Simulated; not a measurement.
# BH3Br (doublet): wave-function methods side by side at distance B1–H4 along a hydrogen transfer = 1.194 Å, cc-pVDZ, part 2 of 2

Gaussian basis; cc-pVDZ, core rule «outside noble gas», up to 15 orbitals frozen. The steps go on from the part before.

## 9. CASSCF and MRCISD+Q, 3 electrons in 3 orbitals

Contents of in.yaml:

```yaml
crystal:
  periodic: [false, false, false]
  atoms:
    - {symbol: B, position_ang: [-3.014978, 0.000000, 0.000000]}
    - {symbol: H, position_ang: [-3.611711, 1.033571, 0.000000]}
    - {symbol: H, position_ang: [-3.611711, -1.033571, 0.000000]}
    - {symbol: H, position_ang: [-1.821512, 0.000000, 0.000000]}
    - {symbol: Br, position_ang: [0.522022, 0.000000, 0.000000]}
basis:
  gaussian: {orbitals: cc-pVDZ}
magnetization: {spin_polarized: false, initial_magnetization: 1}
correlation: {method: fic_mrcisd_q, electrons: outside_noble_gas, active_space: {window: {electrons: 3, orbitals: 3}}}
```

Launch:

```bash
$ dft run in.yaml --threads 1 --pin off --events-out ev --progress --plain --max-ram 2393MiB
```

Output:

```text
Functional definition: HF
  name "HF"
  cite "Fock, Z. Phys. 61, 126 (1930) doi:10.1007/BF01340294"
  parent pbe
  exchange = exact_x
  correlation = 0
574 factors; integrals over basis functions are off by at most 1.2e-3 eV
mean field evaluation 1: about -70713.6036 eV, gradient 1.2e1 eV
mean field evaluation 2: about -70713.6208 eV, gradient 1.2e1 eV
mean field evaluation 4: about -70715.5310 eV, gradient 2.2e0 eV
mean field evaluation 8: about -70715.5916 eV, gradient 1.0e-1 eV
mean field evaluation 16: about -70715.3342 eV, gradient 5.7e-2 eV
mean field evaluation 32: about -70715.3559 eV, gradient 2.8e-1 eV
mean field evaluation 64: about -70715.3342 eV, gradient 3.1e-2 eV
mean field evaluation 96: about -70715.3342 eV, gradient 5.5e-2 eV
mean field -70715.59172067 eV, -2598.7500629849 hartree, gradient 3.3e-6 eV, S^2 0.750000; 13 other end points of the search recorded, 0 dependent functions left out
reference -70715.59172067 eV, -2598.7500629849 hartree; 22, 21 occupied and 34, 35 virtual orbitals, 574 factors
state -70715.95072861 eV, -2598.7632562834 hartree
contracted CI cycle   1: correlation 0.00000000 eV, 0.0000000000 hartree, residual 1.89e1 eV
contracted CI cycle   2: correlation -5.35980110 eV, -0.1969690575 hartree, residual 2.58e0 eV
contracted CI cycle   3: correlation -5.47252648 eV, -0.2011116388 hartree, residual 5.54e-1 eV
contracted CI cycle   4: correlation -5.47758318 eV, -0.2012974689 hartree, residual 1.43e-1 eV
contracted CI cycle   5: correlation -5.47800045 eV, -0.2013128036 hartree, residual 4.44e-2 eV
contracted CI cycle   6: correlation -5.47804147 eV, -0.2013143110 hartree, residual 1.47e-2 eV
contracted CI cycle   7: correlation -5.47804617 eV, -0.2013144837 hartree, residual 5.32e-3 eV
contracted CI cycle   8: correlation -5.47804672 eV, -0.2013145039 hartree, residual 1.87e-3 eV
contracted CI cycle   9: correlation -5.47804679 eV, -0.2013145063 hartree, residual 7.03e-4 eV
state -70715.95072861 eV, -2598.7632562834 hartree; corrected -70721.93327507 eV, -2598.9831108106 hartree
state -70715.94954635 eV, -2598.7632128363 hartree
contracted CI cycle   1: correlation 0.00000000 eV, 0.0000000000 hartree, residual 1.89e1 eV
contracted CI cycle   2: correlation -5.36129475 eV, -0.1970239479 hartree, residual 2.57e0 eV
contracted CI cycle   3: correlation -5.47059830 eV, -0.2010407794 hartree, residual 5.33e-1 eV
contracted CI cycle   4: correlation -5.47508836 eV, -0.2012057861 hartree, residual 1.33e-1 eV
contracted CI cycle   5: correlation -5.47539182 eV, -0.2012169382 hartree, residual 3.88e-2 eV
contracted CI cycle   6: correlation -5.47541881 eV, -0.2012179300 hartree, residual 1.33e-2 eV
contracted CI cycle   7: correlation -5.47542215 eV, -0.2012180525 hartree, residual 4.68e-3 eV
contracted CI cycle   8: correlation -5.47542254 eV, -0.2012180668 hartree, residual 1.51e-3 eV
state -70715.94954635 eV, -2598.7632128363 hartree; corrected -70721.92707497 eV, -2598.9828829612 hartree
state -70715.95072861 eV, -2598.7632562834 hartree; corrected -70721.93327507 eV, -2598.9831108106 hartree
2 active orbitals were swapped for others, from the solution at -70715.94954598 eV, -2598.7632128228 hartree to that at -70715.95072843 eV, -2598.7632562770 hartree; typed "places" are swapped only where nearly empty or full, and so, without "given_window_search", are "orbital_numbers", "shells" and a window whose orbitals a file names under [Active]
Total energy: -70721.93327507 eV, -2598.9831108106 hartree
```

Run time: 4.5 s. Hardware: 1 thread of Intel Xeon 6975P-C, shared host.

From the report: 9 determinants; active occupations 1.98, 1.00, 0.02.

## 10. CASSCF and NEVPT2, 3 electrons in 3 orbitals

Edit in.yaml of step 9 so:

```diff
@@ -11,2 +11,2 @@
 magnetization: {spin_polarized: false, initial_magnetization: 1}
-correlation: {method: fic_mrcisd_q, electrons: outside_noble_gas, active_space: {window: {electrons: 3, orbitals: 3}}}
+correlation: {method: sc_nevpt2, electrons: outside_noble_gas, active_space: {window: {electrons: 3, orbitals: 3}}}
```

Same command.

Output:

```text
Functional definition: HF
  name "HF"
  cite "Fock, Z. Phys. 61, 126 (1930) doi:10.1007/BF01340294"
  parent pbe
  exchange = exact_x
  correlation = 0
574 factors; integrals over basis functions are off by at most 1.2e-3 eV
mean field evaluation 1: about -70713.6036 eV, gradient 1.2e1 eV
mean field evaluation 2: about -70713.6208 eV, gradient 1.2e1 eV
mean field evaluation 4: about -70715.5310 eV, gradient 2.2e0 eV
mean field evaluation 8: about -70715.5916 eV, gradient 1.0e-1 eV
mean field evaluation 16: about -70715.3342 eV, gradient 5.7e-2 eV
mean field evaluation 32: about -70715.3559 eV, gradient 2.8e-1 eV
mean field evaluation 64: about -70715.3342 eV, gradient 3.1e-2 eV
mean field evaluation 96: about -70715.3342 eV, gradient 5.5e-2 eV
mean field -70715.59172067 eV, -2598.7500629849 hartree, gradient 3.3e-6 eV, S^2 0.750000; 13 other end points of the search recorded, 0 dependent functions left out
reference -70715.59172067 eV, -2598.7500629849 hartree; 22, 21 occupied and 34, 35 virtual orbitals, 574 factors
state -70715.95072861 eV, -2598.7632562834 hartree
state -70715.95072861 eV, -2598.7632562834 hartree; corrected -70720.82264900 eV, -2598.9422960555 hartree
state -70715.94954635 eV, -2598.7632128363 hartree
state -70715.94954635 eV, -2598.7632128363 hartree; corrected -70720.81129354 eV, -2598.9418787499 hartree
state -70715.95072861 eV, -2598.7632562834 hartree; corrected -70720.82264900 eV, -2598.9422960555 hartree
2 active orbitals were swapped for others, from the solution at -70715.94954598 eV, -2598.7632128228 hartree to that at -70715.95072843 eV, -2598.7632562770 hartree; typed "places" are swapped only where nearly empty or full, and so, without "given_window_search", are "orbital_numbers", "shells" and a window whose orbitals a file names under [Active]
Total energy: -70720.82264900 eV, -2598.9422960555 hartree
```

Run time: 3.9 s. Hardware: 1 thread of Intel Xeon 6975P-C, shared host.

From the report: 9 determinants; active occupations 1.98, 1.00, 0.02.

## 11. CASSCF and NEVPT2, 13 electrons in 11 orbitals

Edit in.yaml of step 10 so:

```diff
@@ -11,2 +11,2 @@
 magnetization: {spin_polarized: false, initial_magnetization: 1}
-correlation: {method: sc_nevpt2, electrons: outside_noble_gas, active_space: {window: {electrons: 3, orbitals: 3}}}
+correlation: {method: sc_nevpt2, electrons: outside_noble_gas, active_space: {window: {electrons: 13, orbitals: 11}, shells: [{species: B, l: s, shell: 2}, {species: B, l: p, shell: 2}, {species: Br, l: s, shell: 4}, {species: Br, l: p, shell: 4}, {species: H, l: s, shell: 1}]}}
```

Launched as before.

Output:

```text
Functional definition: HF
  name "HF"
  cite "Fock, Z. Phys. 61, 126 (1930) doi:10.1007/BF01340294"
  parent pbe
  exchange = exact_x
  correlation = 0
1040 factors; integrals over basis functions are off by at most 2.3e-7 eV
mean field evaluation 1: about -70713.6024 eV, gradient 1.2e1 eV
mean field evaluation 2: about -70713.6201 eV, gradient 1.2e1 eV
mean field evaluation 4: about -70715.5310 eV, gradient 2.2e0 eV
mean field evaluation 8: about -70715.5916 eV, gradient 1.0e-1 eV
mean field evaluation 16: about -70715.3342 eV, gradient 5.7e-2 eV
mean field evaluation 32: about -70715.3559 eV, gradient 2.8e-1 eV
mean field evaluation 64: about -70715.3343 eV, gradient 3.1e-2 eV
mean field evaluation 96: about -70715.3342 eV, gradient 5.5e-2 eV
mean field -70715.59174702 eV, -2598.7500639535 hartree, gradient 3.7e-6 eV, S^2 0.750000; 13 other end points of the search recorded, 0 dependent functions left out
reference -70715.59174702 eV, -2598.7500639535 hartree; 22, 21 occupied and 34, 35 virtual orbitals, 1040 factors
state -70716.92572054 eV, -2598.7990865759 hartree
state -70716.92572054 eV, -2598.7990865759 hartree; corrected -70720.62749818 eV, -2598.9351243951 hartree
Total energy: -70720.62749818 eV, -2598.9351243951 hartree
Checks for a lower state left out: starts, orbital_swaps
```

Wall time 11 s (1 thread of Intel Xeon 6975P-C, shared host).

From the report: 38,280 determinants; active occupations 2.00, 2.00, 2.00, 1.98, 1.98, 1.98, 1.00, 0.02, 0.02, 0.02, 0.01.

## 12. Natural occupations

Natural occupations of the CASSCF valence state about the gap (report; correlated orbitals 3 to 11): 2.000, 1.983, 1.980, 1.977, 1.000, 0.019, 0.017, 0.016, 0.008. The count of effectively unpaired electrons, Σ n²(2 − n)², is 1.01; a single determinant of this spin has 1.

## 13. The ladder

The yardstick is UCCSDT(Q), where the cluster series has nearly closed. Rows without a time come out of other runs: HF, MP2 and CCSD of CCSD(T), CCSDT of CCSDT(Q), CASSCF and MRCISD of the multireference runs.

Differences are taken before rounding.

| method | energy from the lowest RHF (kJ/mol) | from UCCSDT(Q) (kJ/mol) | time |
| --- | --- | --- | --- |
| RHF | 0.0 | +612.4 |  |
| UHF | -9.6 | +602.9 |  |
| RMP2 | -505.2 | +107.2 |  |
| UMP2 | -503.8 | +108.6 |  |
| CISD | -558.0 | +54.4 | 4 s |
| RCCSD | -602.9 | +9.5 |  |
| UCCSD | -603.3 | +9.1 |  |
| RCCSD(T) | -610.2 | +2.2 | 7 s |
| UCCSD(T) | -610.5 | +2.0 | 6 s |
| BCCD(T) | -610.2 | +2.2 | 6.5 s |
| RCCSDT | -611.7 | +0.7 |  |
| UCCSDT | -611.9 | +0.5 |  |
| RCCSDT(Q) | -612.2 | +0.2 | 35 s |
| UCCSDT(Q) | -612.4 | 0 | 29 s |
| CASSCF pair | -34.6 | +577.8 |  |
| NEVPT2 pair | -504.7 | +107.7 | 3.9 s |
| MRCISD pair | -563.2 | +49.2 |  |
| MRCISD+Q pair | -611.9 | +0.6 | 4.5 s |
| CASSCF valence | -128.7 | +483.7 |  |
| NEVPT2 valence | -485.9 | +126.5 | 11 s |

Among the levels timed on like hardware and quicker than the yardstick, those that no quicker one beats, quickest first: NEVPT2 pair (3.9 s, +107.7 kJ/mol); CISD (4 s, +54.4 kJ/mol); MRCISD+Q pair (4.5 s, +0.6 kJ/mol).

## 14. What came out

What follows sums up all 2 parts.

| quantity | value |
| --- | --- |
| UCCSDT(Q) below the RHF energy | -6.3473 eV |
| RMP2 from UCCSDT(Q) | +107.2 kJ/mol |
| UMP2 from UCCSDT(Q) | +108.6 kJ/mol |
| RCCSD from UCCSDT(Q) | +9.5 kJ/mol |
| RCCSD(T) from UCCSDT(Q) | +2.2 kJ/mol |
| UCCSD(T) from UCCSDT(Q) | +2.0 kJ/mol |
| RCCSDT(Q) from UCCSDT(Q) | +0.2 kJ/mol |
| NEVPT2 pair from UCCSDT(Q) | +107.7 kJ/mol |
| MRCISD+Q pair from UCCSDT(Q) | +0.6 kJ/mol |
| NEVPT2 valence from UCCSDT(Q) | +126.5 kJ/mol |
| levels within 1 kcal/mol (43 meV) | RCCSD(T), UCCSD(T), BCCD(T), RCCSDT, UCCSDT, RCCSDT(Q), MRCISD+Q pair |
| T1 diagnostic | 0.011 |
| effectively unpaired electrons | 1.01 |

What this shows: RCCSD(T) lands +2.2 kJ/mol from the yardstick (0.4 % of the correlation energy). One determinant dominates. Of the multireference levels listed MRCISD+Q pair comes nearest in total energy (+0.6 kJ/mol), which doesn't show that its space is the better one. These misses are within one basis, not against nature; the frozen cores of restricted and unrestricted runs differ, which can shift their rows.

MRCISD+Q pair reaches 0.6 kJ/mol from the reference in 4.5 s, where UCCSDT(Q) took 29 s; the quickest level in the cost chart, NEVPT2 pair, takes 3.9 s and misses by 107.7 kJ/mol.
